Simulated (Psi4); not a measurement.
**GeS (SMILES [S+]#[Ge-]), step by step**

Wanted: a structure relaxation (B3LYP/cc-pVTZ), then vibrational wavenumbers of GeS. The job is set up through an ASE script.

The calculation is run with Psi4 1.11.

**Experimental background.**

From Huber and Herzberg, Constants of Diatomic Molecules, for the gas: bond length 2.01209 Å.

The runs below are set against these values where they give the same quantity.

## (1) The structure to begin with

GeS: 2 atoms, total charge 0, spin state singlet. As SMILES, `[S+]#[Ge-]`. The bond length is the measured one. The run starts from this shape.

Bond lengths: S1–Ge2 2.012 Å.

## (2) A structure relaxation at B3LYP/cc-pVTZ (density fitting) (run 1)

File ges.xyz:

```xyz
2
GeS
S      0.000000     0.000000     0.000000
Ge     0.000000     0.000000     2.012086
```

File ges_ase.py:

```python
import numpy as np
from ase.calculators.psi4 import Psi4
from ase.io import read
from ase.optimize import BFGS

mol = read('ges.xyz')
calc = Psi4(atoms=mol, method='b3lyp', basis='cc-pVTZ', memory='1600MB', num_threads=1, charge=0, multiplicity=1, label='psi4-calc')
mol.calc = calc

opt = BFGS(mol)
done = opt.run(fmax=0.05, steps=60)
print('converged:', done)
for s, p in zip(mol.symbols, mol.positions):
    print(f'{s:2s} {p[0]:12.6f} {p[1]:12.6f} {p[2]:12.6f}')
```

Run with:

```bash
$ python ges_ase.py
```

psi4-calc.dat, cut to the lines that bear on the results:

```text
[...]
  Running in c1 symmetry.
[...]
  Nuclear repulsion =  133.498999791568508
[...]
  Multiplicity = 1
[...]
  Nalpha       = 24
  Nbeta        = 24
[...]
    Number of basis functions: 77
[...]
   @DF-RKS iter   1: -2473.97728374419557   -2.17206e+00   2.81945e-02 ADIIS/DIIS
[...]
   @DF-RKS iter  12: -2475.34914626482259   -2.72848e-12   3.91493e-10 DIIS
[...]
    Orbital Energies [Eh]
    ---------------------
    Doubly Occupied:
       1A   -398.782735     2A    -88.880495     3A    -49.824130
       4A    -44.345325     5A    -44.345325     6A    -44.342492
       7A     -7.932379     8A     -6.249828     9A     -5.892675
      10A     -5.892675    11A     -5.892430    12A     -4.422248
      13A     -4.422248    14A     -4.414023    15A     -1.246147
      16A     -1.246141    17A     -1.240765    18A     -1.239791
      19A     -1.239791    20A     -0.701975    21A     -0.459359
      22A     -0.283719    23A     -0.281708    24A     -0.281708
[...]
  @DF-RKS Final Energy: -2475.34914626482259
   => Energetics <=
    Nuclear Repulsion Energy =            133.4989997915685080
    One-Electron Energy =               -3710.5954345267887220
    Two-Electron Energy =                1186.0198191847184717
    DFT Exchange-Correlation Energy =     -84.2725307143209079
    Empirical Dispersion Energy =           0.0000000000000000
    VV10 Nonlocal Energy =                  0.0000000000000000
    Total Energy =                      -2475.3491462648225934
[...]
 Multipole Moments:
 ------------------------------------------------------------------------------------
     Multipole            Electronic (a.u.)      Nuclear  (a.u.)        Total (a.u.)
 ------------------------------------------------------------------------------------
 L = 1.  Multiply by 2.5417464519 to convert [e a0] to [Debye]
 Dipole X            :          0.0000000           -0.0000000            0.0000000
 Dipole Y            :         -0.0000000            0.0000000           -0.0000000
 Dipole Z            :          6.6530865           -5.7815618            0.8715247
 Magnitude           :                                                    0.8715247
[...]
  -Total Gradient:
     Atom            X                  Y                   Z
    ------   -----------------  -----------------  -----------------
       1        0.000000000000    -0.000000000000     0.000090438195
       2        0.000000000000     0.000000000000    -0.000051985109
[...]
```

The script printed:

```text
Step     Time          Energy          fmax
BFGS:    0 hh:mm:ss   -67357.676921        0.489854
BFGS:    1 hh:mm:ss   -67357.680990        0.098038
BFGS:    2 hh:mm:ss   -67357.681164        0.004651
converged: True
S     -0.000000    -0.000000    -0.008745
Ge     0.000000    -0.000000     2.020773
```

It took 31 s on 1 thread of AMD EPYC 7R43 (Zen 3), shared host; peak memory 0.77 GiB.

Step by step:

| step | energy from the first frame kept (eV) | largest force (eV/Å) |
| --- | --- | --- |
| 0 | 0.0000 | 0.4899 |
| 1 | -0.0041 | 0.0980 |
| 2 | -0.0042 | 0.0046 |

After the run. Bond lengths: S1–Ge2 2.030 Å.

## (3) Vibrational wavenumbers at B3LYP/cc-pVTZ (density fitting) (run 2)

File ges.sdf:

```

     RDKit          3D

  2  1  0  0  0  0  0  0  0  0999 V2000
    0.0000    0.0000   -0.0122 S   0  0  0  0  0  0  0  0  0  0  0  0
    0.0000    0.0000    2.0173 Ge  0  0  0  0  0  3  0  0  0  0  0  0
  2  1  3  0
M  CHG  2   1   1   2  -1
M  END
$$$$
```

File ges_ase.py:

```python
import numpy as np
from ase.calculators.psi4 import Psi4
from ase.io import read
from ase.vibrations import Vibrations

a = read('ges.sdf')
calc = Psi4(atoms=a, method='b3lyp', basis='cc-pVTZ', memory='1600MB', num_threads=1, charge=0, multiplicity=1, label='psi4-calc')
a.calc = calc

vib = Vibrations(a, delta=0.02)
vib.run()
vib.summary()
```

Run with:

```bash
$ python ges_ase.py
```

psi4-calc.dat, cut to the lines that bear on the results:

```text
[...]
  Running in c1 symmetry.
[...]
  Nuclear repulsion =  132.197478342542070
[...]
  Multiplicity = 1
[...]
  Nalpha       = 24
  Nbeta        = 24
[...]
    Number of basis functions: 77
[...]
   @DF-RKS iter   1: -2473.97649062005576   -2.19737e+00   2.81792e-02 ADIIS/DIIS
[...]
   @DF-RKS iter  12: -2475.34895824925889    0.00000e+00   4.84066e-10 DIIS
[...]
    Orbital Energies [Eh]
    ---------------------
    Doubly Occupied:
       1A   -398.784742     2A    -88.880778     3A    -49.825904
       4A    -44.347113     5A    -44.347113     6A    -44.344325
       7A     -7.932122     8A     -6.251380     9A     -5.892448
      10A     -5.892448    11A     -5.892236    12A     -4.423799
      13A     -4.423799    14A     -4.415518    15A     -1.247677
      16A     -1.247671    17A     -1.241921    18A     -1.241235
      19A     -1.241235    20A     -0.698702    21A     -0.460366
      22A     -0.283885    23A     -0.279629    24A     -0.279629
[...]
  @DF-RKS Final Energy: -2475.34895824925889
   => Energetics <=
    Nuclear Repulsion Energy =            132.1974783425420696
    One-Electron Energy =               -3707.9650372040523507
    Two-Electron Energy =                1184.6849135335924075
    DFT Exchange-Correlation Energy =     -84.2663129213410542
    Empirical Dispersion Energy =           0.0000000000000000
    VV10 Nonlocal Energy =                  0.0000000000000000
    Total Energy =                      -2475.3489582492588852
[...]
 Multipole Moments:
 ------------------------------------------------------------------------------------
     Multipole            Electronic (a.u.)      Nuclear  (a.u.)        Total (a.u.)
 ------------------------------------------------------------------------------------
 L = 1.  Multiply by 2.5417464519 to convert [e a0] to [Debye]
 Dipole X            :         -0.0000000            0.0000000           -0.0000000
 Dipole Y            :         -0.0000000            0.0000000           -0.0000000
 Dipole Z            :          6.7460993           -5.8384829            0.9076164
 Magnitude           :                                                    0.9076164
[...]
  -Total Gradient:
     Atom            X                  Y                   Z
    ------   -----------------  -----------------  -----------------
       1       -0.000000000000     0.000000000000    -0.009870191906
       2       -0.000000000002     0.000000000001     0.009911482952
[...]
```

The script printed:

```text
---------------------
  #    meV     cm^-1
---------------------
  0    0.4i      3.5i
  1    0.4i      3.5i
  2    0.0i      0.1i
  3    0.1       0.8
  4    0.1       0.8
  5   71.0     572.6
---------------------
Zero-point energy: 0.036 eV
```

Wall time 2.7 min (1 thread of AMD EPYC 7R43 (Zen 3), shared host); peak memory 0.85 GiB.

## (4) What came out

```
                                     quantity           value
run 1, B3LYP/cc-pVTZ: total energy at the end  -2475.34915 Eh
          run 1, B3LYP/cc-pVTZ: dipole moment          2.22 D
            run 1, B3LYP/cc-pVTZ: HOMO energy        -7.67 eV
            run 1, B3LYP/cc-pVTZ: LUMO energy        -2.60 eV
          run 1, B3LYP/cc-pVTZ: HOMO–LUMO gap         5.06 eV
            run 1, B3LYP/cc-pVTZ: bond length         2.030 Å
```

What this shows: The optimisation (run 1, B3LYP/cc-pVTZ) took 2 steps and changed the energy by -0.004 eV. Experiment gives 2.012 Å for the bond length (Huber and Herzberg, Constants of Diatomic Molecules), so the computed value is 0.017 Å (0.9 %) too high.
